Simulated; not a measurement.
# CH₅AlCl₃N: single points with varied inputs, part 2 of 2

Gaussian basis; the settings change from run to run.

## Step 7: B2GP-PLYP/pcseg-2

Set apart from the defaults: high accuracy.

Input file in.yaml:

```yaml
crystal:
  periodic: [false, false, false]
  atoms:
    - {symbol: C, position_ang: [-0.031786, -1.108779, 0.920250]}
    - {symbol: N, position_ang: [0.643119, -0.271795, -0.092796]}
    - {symbol: Al, position_ang: [-0.422398, 1.247750, -0.810123]}
    - {symbol: Cl, position_ang: [-2.082431, 0.258742, -1.666350]}
    - {symbol: Cl, position_ang: [0.970082, 2.074166, -2.169460]}
    - {symbol: Cl, position_ang: [-0.804707, 2.380720, 0.932661]}
    - {symbol: H, position_ang: [0.615574, -1.916653, 1.262813]}
    - {symbol: H, position_ang: [-0.937611, -1.522694, 0.480356]}
    - {symbol: H, position_ang: [-0.310762, -0.477013, 1.761922]}
    - {symbol: H, position_ang: [1.501252, 0.119309, 0.289288]}
    - {symbol: H, position_ang: [0.925070, -0.840752, -0.887861]}
basis:
  gaussian: {orbitals: pcseg-2}
hamiltonian: {xc: {name: B2GP-PLYP}}
accuracy: high
output: {forces: true}
```

Command:

```sh
dft run in.yaml --threads 4 --pin off --events-out ev --progress --plain --max-ram 11315MiB
```

The program printed:

```text
Functional definition: B2GP-PLYP
  name "B2GP-PLYP"
  cite "Karton, Tarnopolsky, Lamère, Schatz & Martin, J. Phys. Chem. A 112, 12868 (2008) doi:10.1021/jp801805p"
  cite "Becke, Phys. Rev. A 38, 3098 (1988) doi:10.1103/PhysRevA.38.3098"
  cite "Lee, Yang & Parr, Phys. Rev. B 37, 785 (1988) doi:10.1103/PhysRevB.37.785"
  parameter a = 0.65
  parameter c = 0.36
  exchange = (1 - a)*b88_x + a*exact_x
  correlation = (1 - c)*lyp_c + c*(mp2_os + mp2_ss)
4767 factors; integrals over basis functions are off by at most 1.9e-8 eV
mean field evaluation 1: about -46747.2098 eV, gradient 4.0e1 eV
mean field evaluation 2: about -46747.3539 eV, gradient 4.0e1 eV
mean field evaluation 4: about -46750.7802 eV, gradient 3.4e0 eV
mean field evaluation 8: about -46750.8125 eV, gradient 9.1e-2 eV
mean field evaluation 16: about -46750.8125 eV, gradient 2.6e-5 eV
mean field -46750.81253014 eV, -1718.0606716437 hartree, gradient 2.7e-8 eV, S^2 0.000000; 0 other end points of the search recorded, 0 dependent functions left out
22 core orbitals not correlated: weight in the atoms' cores, before any rotation towards them, 1.000 or more for the frozen orbitals, at most 0.000 for the correlated occupied ones
reference -46750.81255315 eV, -1718.0606724894 hartree; 19, 19 occupied and 225, 225 virtual orbitals, 4767 factors
second order -31.18027442 eV of doubles, -0.00000000 eV of singles
the calculation of the forces begins
Total energy: -46762.03745194 eV, -1718.4731799115 hartree
Atom 0 at    -0.031786    -1.108779     0.920250 Å, force    -0.173523    -0.207935     0.254617 eV/Å
Atom 1 at     0.643119    -0.271795    -0.092796 Å, force     0.163726     0.137790    -0.192595 eV/Å
Atom 2 at    -0.422398     1.247750    -0.810123 Å, force    -0.022038     0.050226    -0.030040 eV/Å
Atom 3 at    -2.082431     0.258742    -1.666350 Å, force     0.089350     0.045961     0.046825 eV/Å
Atom 4 at     0.970082     2.074166    -2.169460 Å, force    -0.064527    -0.040639     0.065003 eV/Å
Atom 5 at    -0.804707     2.380720     0.932661 Å, force     0.023092    -0.063802    -0.087629 eV/Å
Atom 6 at     0.615574    -1.916653     1.262813 Å, force    -0.128294     0.157292    -0.065630 eV/Å
Atom 7 at    -0.937611    -1.522694     0.480356 Å, force     0.186740     0.068780     0.087689 eV/Å
Atom 8 at    -0.310762    -0.477013     1.761922 Å, force     0.066051    -0.132592    -0.159197 eV/Å
Atom 9 at     1.501252     0.119309     0.289288 Å, force    -0.118799    -0.088477    -0.058828 eV/Å
Atom 10 at     0.925070    -0.840752    -0.887861 Å, force    -0.021778     0.073396     0.139786 eV/Å
Dipole moment:     0.667960    -1.079629     0.553167 e Å
```

Run time: 1.7 min. Hardware: 4 threads of Arm Neoverse V1, shared host; peak memory 2.4 GiB.

Largest force 0.372 eV/Å, dipole 6.65 D.

## Step 8: HSE06/x2c-TZVPPall

Set apart from the defaults: unrestricted orbitals.

Edit in.yaml of step 7 so:

```diff
@@ -15,5 +15,4 @@
 basis:
-  gaussian: {orbitals: pcseg-2}
-hamiltonian: {xc: {name: B2GP-PLYP}}
-accuracy: high
-output: {forces: true}
+  gaussian: {orbitals: x2c-TZVPPall}
+magnetization: {spin_polarized: true, initial_magnetization: 0}
+hamiltonian: {xc: {name: HSE06}}
```

Same command.

The program printed:

```text
Functional definition: HSE06
  name "HSE06"
  cite "Heyd, Scuseria & Ernzerhof, J. Chem. Phys. 118, 8207 (2003) doi:10.1063/1.1564060"
  cite "Krukau, Vydrov, Izmaylov & Scuseria, J. Chem. Phys. 125, 224106 (2006) doi:10.1063/1.2404663"
  cite "Heyd & Scuseria, J. Chem. Phys. 120, 7274 (2004) doi:10.1063/1.1668634"
  cite "Ernzerhof & Perdew, J. Chem. Phys. 109, 3313 (1998) doi:10.1063/1.476928"
  cite "Perdew, Burke & Ernzerhof, Phys. Rev. Lett. 77, 3865 (1996) doi:10.1103/PhysRevLett.77.3865"
  parent pbe
  parameter a = 0.25
  parameter omega = 0.11/bohr
  # The whole range is PBE's own exchange, as in plane waves. The composition of these papers is wPBEh.
  exchange = pbe_x - a*pbe_x_sr(omega) + a*exact_x_sr(omega)
  correlation = pbe_c
1828 factors; their error is unknown
115 factors; integrals over basis functions are off by at most 2.8e-7 eV
mean field evaluation 1: about -46886.6123 eV, gradient 3.9e1 eV
mean field evaluation 2: about -46883.2586 eV, gradient 4.7e1 eV
mean field evaluation 4: about -46892.7765 eV, gradient 2.0e0 eV
mean field evaluation 8: about -46892.7890 eV, gradient 3.6e-2 eV
mean field evaluation 16: about -46892.9023 eV, gradient 6.3e-5 eV
mean field -46892.90234429 eV, -1723.2823760020 hartree, gradient 9.8e-6 eV, S^2 0.000000; 0 other end points of the search recorded, 0 dependent functions left out
reference -46892.90238846 eV, -1723.2823776251 hartree; 41, 41 occupied and 259, 259 virtual orbitals, 1828 factors
Total energy: -46892.90238846 eV, -1723.2823776251 hartree
Relativity: scalar
```

Run time: 16 s. Hardware: 4 threads of Arm Neoverse V1, shared host; peak memory 1.6 GiB.

⟨S²⟩ 0.000.

## Step 9: BHLYP/def2-SVP

This run has charge +1, multiplicity 2.

Edit in.yaml of step 8 so:

```diff
@@ -15,4 +15,5 @@
 basis:
-  gaussian: {orbitals: x2c-TZVPPall}
-magnetization: {spin_polarized: true, initial_magnetization: 0}
-hamiltonian: {xc: {name: HSE06}}
+  gaussian: {orbitals: def2-SVP}
+total_charge: 1
+magnetization: {spin_polarized: true, initial_magnetization: 1}
+hamiltonian: {xc: {name: BHLYP}}
```

Launched as before.

The program printed:

```text
Functional definition: BHLYP
  name "BHLYP"
  cite "Becke, J. Chem. Phys. 98, 1372 (1993) doi:10.1063/1.464304"
  cite "Becke, Phys. Rev. A 38, 3098 (1988) doi:10.1103/PhysRevA.38.3098"
  cite "Lee, Yang & Parr, Phys. Rev. B 37, 785 (1988) doi:10.1103/PhysRevB.37.785"
  parameter a = 0.5
  exchange = (1 - a)*b88_x + a*exact_x
  correlation = lyp_c
1187 factors; integrals over basis functions are off by at most 1.1e-3 eV
mean field evaluation 1: about -46748.0217 eV, gradient 3.4e1 eV
mean field evaluation 2: about -46749.0293 eV, gradient 3.0e1 eV
mean field evaluation 4: about -46752.9666 eV, gradient 1.5e0 eV
mean field evaluation 8: about -46752.9842 eV, gradient 8.1e-2 eV
mean field evaluation 16: about -46752.9844 eV, gradient 1.9e-3 eV
mean field evaluation 32: about -46752.8825 eV, gradient 1.0e0 eV
mean field -46752.98442451 eV, -1718.1404872897 hartree, gradient 1.8e-5 eV, S^2 0.760278; 6 other end points of the search recorded, 0 dependent functions left out
reference -46752.98460797 eV, -1718.1404940317 hartree; 41, 40 occupied and 84, 85 virtual orbitals, 1187 factors
Total energy: -46752.98460797 eV, -1718.1404940317 hartree
```

Wall time 9 s (4 threads of Arm Neoverse V1, shared host).

⟨S²⟩ 0.760.

## Step 10: r2SCAN0/def2-TZVPD

Set apart from the defaults: charge -1, multiplicity 2, restricted open-shell orbitals.

Edit in.yaml of step 9 so:

```diff
@@ -15,5 +15,6 @@
 basis:
-  gaussian: {orbitals: def2-SVP}
-total_charge: 1
-magnetization: {spin_polarized: true, initial_magnetization: 1}
-hamiltonian: {xc: {name: BHLYP}}
+  gaussian: {orbitals: def2-TZVPD}
+total_charge: -1
+magnetization: {spin_polarized: false, initial_magnetization: 1}
+hamiltonian: {xc: {name: r2SCAN0}}
+output: {forces: true}
```

Same command.

The program printed:

```text
Functional definition: r2SCAN0
  name "r2SCAN0"
  cite "Bursch, Neugebauer, Ehlert & Grimme, J. Chem. Phys. 156, 134105 (2022) doi:10.1063/5.0086040"
  cite "Furness, Kaplan, Ning, Perdew & Sun, J. Phys. Chem. Lett. 11, 8208 (2020) doi:10.1021/acs.jpclett.0c02405"
  cite "Furness, Kaplan, Ning, Perdew & Sun, J. Phys. Chem. Lett. 11, 9248 (2020) doi:10.1021/acs.jpclett.0c03077"
  parent r2scan
  parameter a = 0.25
  parameter k0 = 0.174
  parameter k1 = 0.065
  parameter a1 = 4.9479
  exchange = (1 - a)*r2scan_x(k0 = k0, k1 = k1, a1 = a1) + a*exact_x
  correlation = r2scan_c
1826 factors; their error is unknown
mean field evaluation 1: about -46774.4412 eV, gradient 3.6e1 eV
mean field evaluation 2: about -46773.6893 eV, gradient 4.2e1 eV
mean field evaluation 4: about -46777.6812 eV, gradient 2.4e0 eV
mean field evaluation 8: about -46777.6949 eV, gradient 4.8e-2 eV
mean field evaluation 16: about -46777.7771 eV, gradient 9.7e-4 eV
mean field evaluation 32: about -46565.9873 eV, gradient 3.2e2 eV
mean field evaluation 64: about -46777.4698 eV, gradient 1.8e0 eV
mean field -46777.77713520 eV, -1719.0516026025 hartree, gradient 1.5e-5 eV, S^2 0.750000; 11 other end points of the search recorded, 0 dependent functions left out
the calculation of the forces begins
reference -46777.77716298 eV, -1719.0516036232 hartree; 42, 41 occupied and 258, 259 virtual orbitals, 1826 factors
Total energy: -46777.77716298 eV, -1719.0516036232 hartree
Atom 0 at    -0.031786    -1.108779     0.920250 Å, force    -0.049464     0.089407    -0.048752 eV/Å
Atom 1 at     0.643119    -0.271795    -0.092796 Å, force    -0.925935     0.522247     0.027103 eV/Å
Atom 2 at    -0.422398     1.247750    -0.810123 Å, force     0.656403    -0.771274     0.307609 eV/Å
Atom 3 at    -2.082431     0.258742    -1.666350 Å, force    -0.302393     0.078584    -0.144163 eV/Å
Atom 4 at     0.970082     2.074166    -2.169460 Å, force    -0.038436     0.192667    -0.138323 eV/Å
Atom 5 at    -0.804707     2.380720     0.932661 Å, force    -0.184647     0.274118     0.095089 eV/Å
Atom 6 at     0.615574    -1.916653     1.262813 Å, force    -0.001175     0.068114    -0.055022 eV/Å
Atom 7 at    -0.937611    -1.522694     0.480356 Å, force     0.124421    -0.007399     0.014532 eV/Å
Atom 8 at    -0.310762    -0.477013     1.761922 Å, force     0.088776    -0.066808    -0.058270 eV/Å
Atom 9 at     1.501252     0.119309     0.289288 Å, force     0.419300    -0.018491     0.210185 eV/Å
Atom 10 at     0.925070    -0.840752    -0.887861 Å, force     0.213151    -0.361165    -0.209989 eV/Å
Dipole moment:    -0.661715     0.217786     0.145941 e Å
```

Wall time 1.8 min (4 threads of Arm Neoverse V1, shared host); peak memory 1.9 GiB.

Largest force 1.063 eV/Å.

## Step 11: All runs side by side

| level | charge | multiplicity | geometry | functions | energy (eV) | time |
| --- | --- | --- | --- | --- | --- | --- |
| SVWN5/def2-TZVPP | 0 | 3 | relaxed | 300 | -46604.732 | 25 s |
| wB97X-V/ANO-RCC-VTZP | 0 | 1 | relaxed | 266 | -46906.228 | 18 s |
| r2SCAN0/def2-SVP | 0 | 3 | shaken, point charge | 125 | -46751.149 | 19 s |
| PBE/6-31G | 0 | 1 | relaxed | 80 | -46753.242 | 1.6 s |
| BCCD(T)/STO-3G | 0 | 1 | shaken | 51 | -46184.709 | 0.5 s |
| B2GP-PLYP/pcseg-2 | 0 | 1 | relaxed | 266 | -46762.037 | 1.7 min |
| HSE06/x2c-TZVPPall | 0 | 1 | relaxed | 300 | -46892.902 | 16 s |
| BHLYP/def2-SVP | 1 | 2 | relaxed | 125 | -46752.985 | 9 s |
| r2SCAN0/def2-TZVPD | -1 | 2 | relaxed | 300 | -46777.777 | 1.8 min |

## Step 12: Outcome

What follows sums up all 2 parts.

```
                                         quantity                        value
                                             runs                            9
                                         quickest        BCCD(T)/STO-3G, 0.5 s
                                          slowest  r2SCAN0/def2-TZVPD, 1.8 min
spread of total energies, same state and geometry                     153.0 eV
                  dipole, same state and geometry               6.65 to 7.42 D
```

r2SCAN0/def2-TZVPD took 214 times as long as BCCD(T)/STO-3G. The jobs differ in tasks and options as well as level. The totals spread over 153 eV; they can't be compared across methods or bases. Some of these runs are scalar-relativistic and others not, which shifts the totals of all-electron atoms past neon by several eV an atom and more; core potentials, where a basis has them, take the core out of the total altogether. At the PBE0-D4/def2-TZVP geometry and in the same state, the sound runs without point charges leave forces up to 1.64 eV/Å (PBE/6-31G).
